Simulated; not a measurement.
# SnGe2: a closer look at a trial structure, part 2 of 3

Aim: for this structure of SnGe2, see whether it has a gap, which orbitals make up the states near it and how charge is shared, tighten the relaxation and compute its phonons.

DFT PBE, scalar-relativistic, plane waves, PAW. The steps go on from the part before.

## 3. Relaxing to 0.001 eV/Å, on the response runs' mesh and smearing

input.yaml

```yaml
crystal:
  lattice:
    - [4.2921448686, 0.0, 0.0]
    - [-2.1460724343, 3.7171064929, 0.0]
    - [0.0, 0.0, 10.5326788053]
  atoms:
    - { symbol: Sn, position: [0.0, 0.0, 0.8635872081] }
    - { symbol: Sn, position: [0.0, 0.0, 0.1364127919] }
    - { symbol: Ge, position: [0.3333333333, 0.6666666667, 0.536308671] }
    - { symbol: Ge, position: [0.6666666667, 0.3333333333, 0.2266028527] }
    - { symbol: Ge, position: [0.6666666667, 0.3333333333, 0.463691329] }
    - { symbol: Ge, position: [0.3333333333, 0.6666666667, 0.7733971473] }
basis:
  ecutwfc: 420
kpoints:
  mp_grid: { grid: [12, 12, 4] }
hamiltonian:
  xc: pbe
scf:
  occupations: { method: fermi_dirac, width: 0.15 }
output:
  forces: true
  stress: true
  eigenvalues: true
relax:
  adjacent_minimum: "off"
  f_tol: 0.001
  max_steps: 60
  cell: { stress_tol: 0.01 }
```

Run with:

```console
> dft run input.yaml --threads 1 --pin off --max-ram 2560MiB --backend cpu --events-out ev --progress --plain --runs-dir out
```

The program printed:

```text
Warning: RAYON_NUM_THREADS=1 ignored (pool sized by the plan → 1); use --threads N
band count auto-derived: 52 (N_el = 84.0; filled up to band 42; 51 by the electrons, moments and atoms)
Engine: dft, x86_64-unknown-linux-gnu
Pseudopotentials: kind: paw
Pseudopotential: Sn, paw, valence charge 14, recommended cutoff 420 eV (normal), Sn.paw
Pseudopotential: Ge, paw, valence charge 14, recommended cutoff 420 eV (normal), Ge.paw
Functional definition: PBE
  parameter kappa = 0.804
  parameter beta = 0.06672455060314922
  exchange = pbe_x(kappa = kappa, mu = beta*pi^2/3)
  correlation = pbe_c(beta = beta)
Crystal: 6 atoms, lattice volume = 168.042 Å³
Basis set: ecut = 420 eV, 3245 PW (Γ), exchange–correlation on 60×60×144 points (8 copies of the dense FFT grid, shifted against one another)
Bands: 52, of which v1, the nominal top of the filled ones, is band 42 counted from 1 (41 counted from 0)
Symmetry: 12 space group operations
Space group: P-3m1 (ITA 164), of the structure as read, at distance tolerance 5.5e-5 Å
k-points: 69 of 576
Non-local potential: Sn, projectors of the file, l = 0: 2, l = 1: 2, l = 2: 2, l = 3: 2
Non-local potential: Ge, projectors of the file, l = 0: 2, l = 1: 2, l = 2: 3, l = 3: 1
PAW form: soft (Blöchl's): semilocal exchange-correlation on the pseudo side does not see the compensation charge
PAW one-centre angular grid: Sn, 590 points (default); XC on 64 Gauss nodes
PAW one-centre angular grid: Ge, 590 points (default); XC on 64 Gauss nodes
Initial density: superposition of atomic densities (neutral atoms: chi_scale 0, normalization atom), corrected by the library's trained network
Initial wavefunctions: pseudopotential atomic-orbital guess
Functional: x = pbe(κ = 0.804, μ = 0.2195149727645171), c = pbe(β = 0.06672455060314922)
SCF iter   1: F=—  HF=-29228.140945 eV  |F-HF|=—  |Δ(HF+E_count)|=         —  Δρ=1.89e-3  dr2=6.49e-2  ethr=1.77e-3  ⟨swp⟩=7.2  Hψ=13715  notcnv=0
preconditioner: auto → LDOS  [metal: Δε(μ)=0.060 eV  Ē_g=21.537 eV  σ=0.150 eV  W_gap=0.10  n_scr=38 (ndim 8)  ℏωp=26.3 eV  f_vac=0.097  D(μ)=0.52/eV (n_scr^D=2)  β→1.0]
SCF iter   2: F=—  HF=-29228.164873 eV  |F-HF|=—  |Δ(HF+E_count)|=   2.39e-2  Δρ=3.44e-3  dr2=2.24e-1  ethr=7.73e-5  ⟨swp⟩=2.8  Hψ=6490  notcnv=0  defer=6
SCF iter   3: F=—  HF=-29228.130958 eV  |F-HF|=—  |Δ(HF+E_count)|=   3.39e-2  Δρ=6.88e-4  dr2=2.92e-3  ethr=7.73e-5  ⟨swp⟩=2.0  Hψ=5781  notcnv=0  defer=6
SCF iter   4: F=—  HF=-29228.130256 eV  |F-HF|=—  |Δ(HF+E_count)|=   7.03e-4  Δρ=1.45e-4  dr2=6.05e-5  ethr=3.48e-6  ⟨swp⟩=2.0  Hψ=5190  notcnv=0  defer=5
SCF iter   5: F=—  HF=-29228.130153 eV  |F-HF|=—  |Δ(HF+E_count)|=   1.02e-4  Δρ=3.03e-5  dr2=1.17e-6  ethr=7.20e-8  ⟨swp⟩=2.0  Hψ=5572  notcnv=0  defer=1
SCF iter   6: F=—  HF=-29228.130154 eV  |F-HF|=—  |Δ(HF+E_count)|=   1.05e-6  Δρ=1.15e-5  dr2=2.09e-7  ethr=1.19e-10  ⟨swp⟩=8.9  Hψ=16876  notcnv=0
SCF iter   7: F=-29228.130154 eV  HF=-29228.130154 eV  |F-HF|=2.37e-9  |Δ(HF+E_count)|=   1.31e-7  Δρ=2.45e-6  dr2=1.20e-8  ethr=1.19e-10  ⟨swp⟩=5.3  Hψ=12883  notcnv=0
SCF 1 converged in 7 iterations: F = -29228.130154 eV  dr2 = 1.20e-8
relax step   1: F+E_penalty+E_count = -29228.13015426 eV  Δ(F+E_penalty+E_count) = +0.000e0 eV  max|allowed force component| = 4.948e-2 eV/Å  Δτ_max = 0.0000 Å  P = +0.084 GPa  Ω = 168.042 Å³  (7 SCF iters, dr2 threshold 1.00e-7 eV, accepted)
Crystal: 6 atoms, lattice volume = 168.525 Å³
Initial density: handed on by an earlier stage of this run
Initial wavefunctions: those handed on with the density
iter 1 solved again at ethr=6.96e-7 eV; its pass at ethr=3.10e-3 eV (dr2=5.85e-4 eV) is discarded
SCF iter   1: F=—  HF=-29228.129934 eV  |F-HF|=—  |Δ(HF+E_count)|=         —  Δρ=7.05e-4  dr2=5.86e-4  ethr=6.96e-7  ⟨swp⟩=3.0  Hψ=16453  notcnv=0
preconditioner: auto → LDOS  [metal: Δε(μ)=0.020 eV  Ē_g=21.535 eV  σ=0.150 eV  W_gap=0.03  n_scr=38 (ndim 8)  ℏωp=26.2 eV  f_vac=0.090  D(μ)=0.60/eV (n_scr^D=2)  β→1.0]
SCF iter   2: F=—  HF=-29228.129911 eV  |F-HF|=—  |Δ(HF+E_count)|=   2.27e-5  Δρ=2.15e-4  dr2=2.09e-4  ethr=6.96e-7  ⟨swp⟩=2.0  Hψ=5135  notcnv=0
SCF iter   3: F=—  HF=-29228.129890 eV  |F-HF|=—  |Δ(HF+E_count)|=   2.18e-5  Δρ=1.43e-4  dr2=2.21e-4  ethr=2.49e-7  ⟨swp⟩=2.0  Hψ=5250  notcnv=0
SCF iter   4: F=—  HF=-29228.129854 eV  |F-HF|=—  |Δ(HF+E_count)|=   3.60e-5  Δρ=5.52e-5  dr2=1.83e-5  ethr=2.49e-7  ⟨swp⟩=1.8  Hψ=3777  notcnv=0
SCF iter   5: F=—  HF=-29228.129743 eV  |F-HF|=—  |Δ(HF+E_count)|=   1.11e-4  Δρ=1.07e-5  dr2=6.82e-7  ethr=2.18e-8  ⟨swp⟩=2.0  Hψ=5112  notcnv=0
SCF iter   6: F=-29228.129743 eV  HF=-29228.129743 eV  |F-HF|=4.09e-9  |Δ(HF+E_count)|=   1.56e-7  Δρ=2.41e-6  dr2=1.17e-8  ethr=1.82e-10  ⟨swp⟩=7.1  Hψ=15369  notcnv=0
SCF 2 converged in 6 iterations: F = -29228.129743 eV  dr2 = 1.17e-8
relax step   2: F+E_penalty+E_count = -29228.12974272 eV  Δ(F+E_penalty+E_count) = +4.115e-4 eV  max|allowed force component| = 4.582e-2 eV/Å  Δτ_max = 0.0131 Å  P = -0.068 GPa  Ω = 168.525 Å³  energy of the carried Pulay correction = -7.868e-5 eV  (6 SCF iters, dr2 threshold 1.53e-7 eV, rejected (line search))
Crystal: 6 atoms, lattice volume = 168.281 Å³
iter 1 solved again at ethr=2.51e-7 eV; its pass at ethr=3.10e-3 eV (dr2=2.11e-4 eV) is discarded
SCF iter   1: F=—  HF=-29228.130648 eV  |F-HF|=—  |Δ(HF+E_count)|=         —  Δρ=4.44e-4  dr2=2.15e-4  ethr=2.51e-7  ⟨swp⟩=3.0  Hψ=14930  notcnv=0
preconditioner: auto → LDOS  [metal: Δε(μ)=0.021 eV  Ē_g=21.540 eV  σ=0.150 eV  W_gap=0.03  n_scr=38 (ndim 8)  ℏωp=26.2 eV  f_vac=0.089  D(μ)=0.58/eV (n_scr^D=2)  β→1.0]
SCF iter   2: F=—  HF=-29228.130668 eV  |F-HF|=—  |Δ(HF+E_count)|=   1.96e-5  Δρ=1.71e-4  dr2=1.86e-4  ethr=2.51e-7  ⟨swp⟩=2.1  Hψ=5192  notcnv=0
SCF iter   3: F=—  HF=-29228.130641 eV  |F-HF|=—  |Δ(HF+E_count)|=   2.72e-5  Δρ=9.32e-5  dr2=1.05e-4  ethr=2.21e-7  ⟨swp⟩=2.0  Hψ=5201  notcnv=0
SCF iter   4: F=—  HF=-29228.130625 eV  |F-HF|=—  |Δ(HF+E_count)|=   1.56e-5  Δρ=4.08e-5  dr2=1.31e-5  ethr=1.25e-7  ⟨swp⟩=1.6  Hψ=3725  notcnv=0
SCF iter   5: F=—  HF=-29228.130525 eV  |F-HF|=—  |Δ(HF+E_count)|=   9.99e-5  Δρ=7.53e-6  dr2=4.23e-7  ethr=1.56e-8  ⟨swp⟩=2.0  Hψ=5110  notcnv=0
SCF iter   6: F=—  HF=-29228.130525 eV  |F-HF|=—  |Δ(HF+E_count)|=   2.63e-7  Δρ=1.49e-6  dr2=5.46e-9  ethr=5.03e-10  ⟨swp⟩=2.0  Hψ=5543  notcnv=0
SCF iter   7: F=—  HF=-29228.130525 eV  |F-HF|=—  |Δ(HF+E_count)|=   1.32e-9  Δρ=3.66e-7  dr2=2.27e-10  ethr=6.50e-12  ⟨swp⟩=2.0  Hψ=5889  notcnv=0
SCF iter   8: F=—  HF=-29228.130525 eV  |F-HF|=—  |Δ(HF+E_count)|=  1.06e-10  Δρ=1.06e-7  dr2=1.37e-11  ethr=1.00e-12  ⟨swp⟩=2.0  Hψ=3927  notcnv=0
SCF iter   9: F=-29228.130525 eV  HF=-29228.130525 eV  |F-HF|=3.64e-12  |Δ(HF+E_count)|=  7.28e-12  Δρ=1.81e-8  dr2=6.56e-13  ethr=1.00e-12  ⟨swp⟩=6.0  Hψ=14145  notcnv=0
SCF 3 converged in 9 iterations: F = -29228.130525 eV  dr2 = 6.56e-13
relax step   3: F+E_penalty+E_count = -29228.13052514 eV  Δ(F+E_penalty+E_count) = -3.709e-4 eV  max|allowed force component| = 3.001e-3 eV/Å  Δτ_max = 0.0061 Å  P = +0.005 GPa  Ω = 168.281 Å³  energy of the carried Pulay correction = -3.896e-5 eV  (9 SCF iters, accepted)
Crystal: 6 atoms, lattice volume = 168.299 Å³
iter 1 solved again at ethr=3.65e-10 eV; its pass at ethr=3.10e-3 eV (dr2=3.07e-7 eV) is discarded
SCF iter   1: F=—  HF=-29228.130618 eV  |F-HF|=—  |Δ(HF+E_count)|=         —  Δρ=1.33e-5  dr2=2.98e-7  ethr=3.65e-10  ⟨swp⟩=3.0  Hψ=17057  notcnv=0
SCF iter   2: F=—  HF=-29228.130524 eV  |F-HF|=—  |Δ(HF+E_count)|=   9.45e-5  Δρ=2.98e-6  dr2=1.06e-7  ethr=3.55e-10  ⟨swp⟩=2.0  Hψ=6396  notcnv=0
SCF iter   3: F=—  HF=-29228.130524 eV  |F-HF|=—  |Δ(HF+E_count)|=   9.93e-9  Δρ=1.93e-6  dr2=5.48e-8  ethr=1.26e-10  ⟨swp⟩=2.0  Hψ=5195  notcnv=0
SCF iter   4: F=—  HF=-29228.130524 eV  |F-HF|=—  |Δ(HF+E_count)|=   8.65e-9  Δρ=4.48e-7  dr2=1.74e-9  ethr=6.53e-11  ⟨swp⟩=2.0  Hψ=3846  notcnv=0
SCF iter   5: F=-29228.130524 eV  HF=-29228.130524 eV  |F-HF|=8.73e-11  |Δ(HF+E_count)|=  2.69e-10  Δρ=1.07e-7  dr2=1.06e-10  ethr=1.00e-12  ⟨swp⟩=5.0  Hψ=10843  notcnv=0
SCF 4 converged in 5 iterations: F = -29228.130524 eV  dr2 = 1.06e-10
relax step   4: F+E_penalty+E_count = -29228.13052394 eV  Δ(F+E_penalty+E_count) = +1.195e-6 eV  max|allowed force component| = 7.961e-4 eV/Å  Δτ_max = 0.0002 Å  P = +0.001 GPa  Ω = 168.299 Å³  energy of the carried Pulay correction = -4.183e-5 eV  (5 SCF iters, dr2 threshold 6.28e-10 eV, accepted)
Initial wavefunctions: pseudopotential atomic-orbital guess (no wavefunctions were taken with the density)
iter 1 solved again at ethr=3.64e-7 eV; its pass at ethr=3.10e-3 eV (dr2=3.06e-4 eV) is discarded
SCF iter   1: F=—  HF=-29228.130659 eV  |F-HF|=—  |Δ(HF+E_count)|=         —  Δρ=2.06e-6  dr2=3.35e-9  ethr=3.64e-7  ⟨swp⟩=3.0  Hψ=21428  notcnv=0
eigensolver tolerance schedule: the retry pair's looser diagonalisation over-reported the residual by 91226.65 of it (diagonalisation noise at an unbounded share of the residual, at the tolerance the schedule requests for it); recorded, not acted on — ethr = c·dr2/N_el stays at c = 1.0e-1
SCF iter   2: F=—  HF=-29228.130562 eV  |F-HF|=—  |Δ(HF+E_count)|=   9.66e-5  Δρ=2.52e-6  dr2=9.81e-9  ethr=3.99e-12  ⟨swp⟩=4.0  Hψ=9776  notcnv=0
SCF iter   3: F=—  HF=-29228.130562 eV  |F-HF|=—  |Δ(HF+E_count)|=   4.86e-9  Δρ=7.96e-7  dr2=1.11e-9  ethr=3.99e-12  ⟨swp⟩=2.0  Hψ=6558  notcnv=0
SCF iter   4: F=—  HF=-29228.130562 eV  |F-HF|=—  |Δ(HF+E_count)|=  1.46e-10  Δρ=4.03e-7  dr2=5.34e-10  ethr=1.32e-12  ⟨swp⟩=2.0  Hψ=5157  notcnv=0
SCF iter   5: F=—  HF=-29228.130562 eV  |F-HF|=—  |Δ(HF+E_count)|=  1.02e-10  Δρ=1.17e-7  dr2=6.02e-11  ethr=1.00e-12  ⟨swp⟩=2.0  Hψ=5111  notcnv=0
SCF iter   6: F=-29228.130562 eV  HF=-29228.130562 eV  |F-HF|=3.64e-12  |Δ(HF+E_count)|=  1.09e-11  Δρ=4.07e-8  dr2=1.38e-12  ethr=1.00e-12  ⟨swp⟩=5.4  Hψ=16205  notcnv=0
SCF 5 converged in 6 iterations: F = -29228.130562 eV  dr2 = 1.38e-12
relax step   5: F+E_penalty+E_count = -29228.13056190 eV  Δ(F+E_penalty+E_count) = -3.796e-5 eV  max|allowed force component| = 7.910e-4 eV/Å  Δτ_max = 0.0000 Å  P = +0.001 GPa  Ω = 168.299 Å³  stress off target by 2.75e-3 GPa  SCF on the basis re-selected at this cell (its energy is not comparable with the rows above)  (6 SCF iters)
basis re-selected at this cell: Δ(F+E_penalty+E_count) = -3.796e-5 eV, ΔP = -0.000 GPa vs the last step (what re-selecting the basis moved, of the pressure what is left beyond the Pulay correction that the steps carried, after the strain that the cell walked since its last selection, with what the two solves' SCF thresholds leave and, on support functions, any second-order correction that the steps lacked; it is no measure of the basis error at this ecutwfc). This SCF's stress stands 2.75e-3 GPa from its target on what of the cell is left free (relax.cell.stress_tol is 1.00e-2 GPa) and its largest allowed force component is 7.91e-4 eV/Å (relax.f_tol is 1.00e-3 eV/Å): within both
SCF converged after 6 iterations
Free energy (F): -29228.130562 eV
Harris-Foulkes:  -29228.130562 eV  (|F-HF|=3.64e-12)
Internal energy: -29228.083580 eV  (E = F + TS)
E sigma→0 (E₀):  -29228.107071 eV
Entropy (-TS):   -0.046982 eV (-7.830 meV/atom)
Fermi energy:    7.511582 eV
--- Per-component energies (eV) ---
  E_band       = -902.568062
  E_kinetic    = 815.901371
  E_local      = -12677.070850  (includes V_loc(G=0)·N_el)
  E_nonlocal   = 1606.726514
  E_hartree    = 5880.600268
  E_xc         = -1064.155207
  E_vxc        = -446.425087  (∫ρ·V_xc dr)
  E_paw        = -16352.828554  (= ΣΔE_a)
  E_vpaw       = -1962.901666  (= ΣTr[D̂ρ^β])
  E_aug_tail   = 0.001118  (compensation charges beyond the density's cutoff)
  E_ewald      = -7437.258239
  E_smearing   = -0.046982  (= −TS)
  E_closure    = -0.000000  (closes the sum)
  Σ components = -29228.130562   (vs F -29228.130562, Δ=0.00e0)
--- Forces (eV/Å), atoms counted from 1 ---
  atom   1  Sn    -0.00000000    -0.00000000     0.00079097
  atom   2  Sn     0.00000000    -0.00000000    -0.00079097
  atom   3  Ge    -0.00000000     0.00000000    -0.00047134
  atom   4  Ge    -0.00000000     0.00000000    -0.00025438
  atom   5  Ge     0.00000000    -0.00000000     0.00047134
  atom   6  Ge     0.00000000    -0.00000000     0.00025438
  max |Σ_I F_I| component: 6.94e-18 eV/Å
--- Stress (GPa, compression-positive) ---
       -0.000226       0.000000      -0.000000
        0.000000      -0.000226      -0.000000
       -0.000000      -0.000000       0.002750
  P = ⅓ Tr σ = 0.0008 GPa (0.008 kbar)
--- Band table (eV; the first three rows and the last of 69) ---
  k-point 0: bands = ["-17.2766", "-17.2766", "-17.2471", "-17.2368", "-17.2368", "-17.2149", "-17.1355", "-17.1355", "-17.1176", "-17.1176", "-16.9615", "-16.9615", "-16.9613", "-16.9613", "-16.9371", "-16.9371", "-16.9364", "-16.9364", "-16.9221", "-16.9171", "-14.0694", "-13.9520", "-13.9520", "-13.9171", "-13.9171", "-13.8985", "-13.8985", "-13.8436", "-13.8436", "-13.7886", "-4.1258", "-2.9935", "-2.7455", "1.7549", "2.0405", "6.1950", "6.1950", "6.3405", "6.8223", "6.8223", "7.3830", "7.4514", "7.6365", "7.6365", "8.1632", "9.9503", "9.9503", "9.9807", "10.8643", "10.8643", "11.2543", "11.2543"]
  k-point 1: bands = ["-17.2766", "-17.2766", "-17.2471", "-17.2368", "-17.2368", "-17.2149", "-17.1355", "-17.1355", "-17.1176", "-17.1176", "-16.9615", "-16.9615", "-16.9614", "-16.9614", "-16.9371", "-16.9371", "-16.9365", "-16.9365", "-16.9221", "-16.9171", "-14.0694", "-13.9520", "-13.9520", "-13.9171", "-13.9171", "-13.8985", "-13.8985", "-13.8436", "-13.8436", "-13.7887", "-4.0818", "-3.2898", "-2.4133", "1.0016", "3.0561", "5.6128", "6.1701", "6.1701", "6.9354", "6.9354", "7.0546", "7.4991", "7.4991", "8.1158", "8.2325", "10.1335", "10.1335", "10.1803", "10.7996", "10.7996", "11.1834", "11.1834"]
  k-point 2: bands = ["-17.2766", "-17.2766", "-17.2470", "-17.2368", "-17.2368", "-17.2149", "-17.1355", "-17.1355", "-17.1176", "-17.1176", "-16.9615", "-16.9615", "-16.9614", "-16.9614", "-16.9371", "-16.9371", "-16.9365", "-16.9365", "-16.9221", "-16.9171", "-14.0694", "-13.9520", "-13.9520", "-13.9171", "-13.9171", "-13.8986", "-13.8986", "-13.8436", "-13.8436", "-13.7887", "-4.0232", "-3.4703", "-2.2005", "0.6367", "4.2663", "4.4040", "6.1487", "6.1487", "7.0146", "7.1637", "7.1637", "7.2473", "7.2473", "8.2995", "8.3283", "10.4513", "10.4513", "10.5937", "10.5937", "10.7002", "11.1128", "11.1128"]
  k-point 68: bands = ["-17.3112", "-17.2738", "-17.2738", "-17.2024", "-17.1883", "-17.1883", "-17.1710", "-17.1530", "-17.1530", "-17.0774", "-16.9635", "-16.9635", "-16.9574", "-16.9574", "-16.9362", "-16.9354", "-16.9352", "-16.9352", "-16.9171", "-16.9171", "-14.0547", "-13.9631", "-13.9631", "-13.9163", "-13.9163", "-13.8871", "-13.8871", "-13.8511", "-13.8511", "-13.7701", "-1.9264", "-1.9264", "-0.5476", "0.0436", "0.0436", "0.7930", "3.9310", "4.0730", "4.0730", "5.0144", "5.0144", "5.2611", "10.0462", "10.1311", "10.1311", "10.6440", "10.6440", "11.2945", "12.3659", "12.3659", "12.8490", "12.9965"]
--- Relaxed structure (4 steps of the walk, 3 accepted, 1 SCFs on fresh bases) ---
  F+E_penalty+E_count = -29228.13056190 eV   max|allowed force component| = 7.910e-4 eV/Å   (the final SCF, on the basis selected at the relaxed cell)
  cell:  # Å, volume = 168.2988 Å³
    - [4.296080812510481, 0.0, 1.9385528420873709e-19]
    - [-2.1480404062552405, 3.720515120344968, -9.69276421043791e-20]
    - [4.757098154413408e-19, -3.087824013041344e-32, 10.529447442937574]
  atoms:
    - { symbol: Sn, position: [-2.6549832243412447e-20, -3.436903226237412e-33, 0.8634410313365236] }
    - { symbol: Sn, position: [2.6549832243411933e-20, 3.471444967204622e-33, 0.13655896866347633] }
    - { symbol: Ge, position: [0.3333333333333333, 0.6666666666666666, 0.5357428168957171] }
    - { symbol: Ge, position: [0.6666666666666666, 0.3333333333333333, 0.22694042627258157] }
    - { symbol: Ge, position: [0.6666666666666666, 0.3333333333333333, 0.4642571831042829] }
    - { symbol: Ge, position: [0.3333333333333333, 0.6666666666666666, 0.7730595737274184] }
```

Wall time 2 min (1 thread of Intel Xeon Platinum 8488C (Sapphire Rapids), shared host); peak memory 0.77 GiB.

Relaxation path:

| step | energy from step 1 (eV/cell) | largest force component (eV/Å) | pressure (GPa) | volume (Å³) |
| --- | --- | --- | --- | --- |
| 1 | 0.0000 | 0.0495 | 0.08 | 168.04 |
| 2 | 0.0004 | 0.0458 | -0.07 | 168.53 |
| 3 | -0.0004 | 0.0030 | 0.01 | 168.28 |
| 4 | -0.0004 | 0.0008 | 0.00 | 168.30 |
| 5 | -0.0004 | 0.0008 | 0.00 | 168.30 |

Step 1 is the start. Step 5 repeats the geometry before it on a plane-wave basis chosen anew for that cell, so its energy need not be comparable with the rows above. Step 2 was tried and not accepted.

|  | before | after | change |
| --- | --- | --- | --- |
| a (Å) | 4.292 | 4.296 | +0.1 % |
| b (Å) | 4.292 | 4.296 | +0.1 % |
| c (Å) | 10.533 | 10.529 | 0.0 % |
| volume (Å³/atom) | 28.01 | 28.05 | +0.2 % |
| shortest distance (Å) | 2.497 | 2.499 | +0.1 % |
| space group (0.01 Å) | P-3m1 | P-3m1 | same |

Forces and stress were held to the start's 12 operations: a distortion of lower symmetry was not tested.

## 4. Variant: mp_grid.grid [15, 15, 5]

input.yaml

```yaml
crystal:
  lattice:
    - [4.2960808125, 0.0, 0.0]
    - [-2.1480404063, 3.7205151203, 0.0]
    - [0.0, 0.0, 10.5294474429]
  atoms:
    - { symbol: Sn, position: [0.0, 0.0, 0.8634410313] }
    - { symbol: Sn, position: [0.0, 0.0, 0.1365589687] }
    - { symbol: Ge, position: [0.3333333333, 0.6666666667, 0.5357428169] }
    - { symbol: Ge, position: [0.6666666667, 0.3333333333, 0.2269404263] }
    - { symbol: Ge, position: [0.6666666667, 0.3333333333, 0.4642571831] }
    - { symbol: Ge, position: [0.3333333333, 0.6666666667, 0.7730595737] }
basis:
  ecutwfc: 420
kpoints:
  mp_grid: { grid: [15, 15, 5] }
hamiltonian:
  xc: pbe
scf:
  occupations: { method: fermi_dirac, width: 0.15 }
output:
  forces: true
  eigenvalues: true
  stress: true
```

Run with:

```console
> dft run input.yaml --threads 1 --pin off --max-ram 2560MiB --backend cpu --events-out ev --progress --plain --runs-dir out
```

The program printed (excerpt; [...] marks lines left out):

```text
Warning: RAYON_NUM_THREADS=1 ignored (pool sized by the plan → 1); use --threads N
band count auto-derived: 52 (N_el = 84.0; filled up to band 42; 51 by the electrons, moments and atoms)
[...]
[... 4 set-up lines as earlier in the session ...]
[...]
Crystal: 6 atoms, lattice volume = 168.299 Å³
[...]
  atom   3  Ge     0.00000000    -0.00000000    -0.00606553
  atom   4  Ge     0.00000000    -0.00000000     0.00029843
  atom   5  Ge     0.00000000     0.00000000     0.00606553
  atom   6  Ge     0.00000000     0.00000000    -0.00029843
[...]
--- Stress (GPa, compression-positive) ---
        0.006527       0.000000       0.000000
       -0.000000       0.006527      -0.000000
        0.000000      -0.000000      -0.013914
  P = ⅓ Tr σ = -0.0003 GPa (-0.003 kbar)
--- Band table (eV; the first three rows and the last of 119) ---
[...]
```

Run time: 37 s. Hardware: 1 thread of Intel Xeon Platinum 8488C (Sapphire Rapids), shared host; peak memory 0.95 GiB.

```tsv
run	ending	energy change	pressure (GPa)	gap (eV)	force (eV/Å)	cycles	time
step 3	converged	0	0.0	0.00	0.00	33	2 min
variant	converged	-0.1 meV/atom	0.0	0.00	0.01	7	37 s
```

Changing the k-point mesh hardly moves the energy: -0.1 meV/atom.

(Continued in part 3 of 3.)
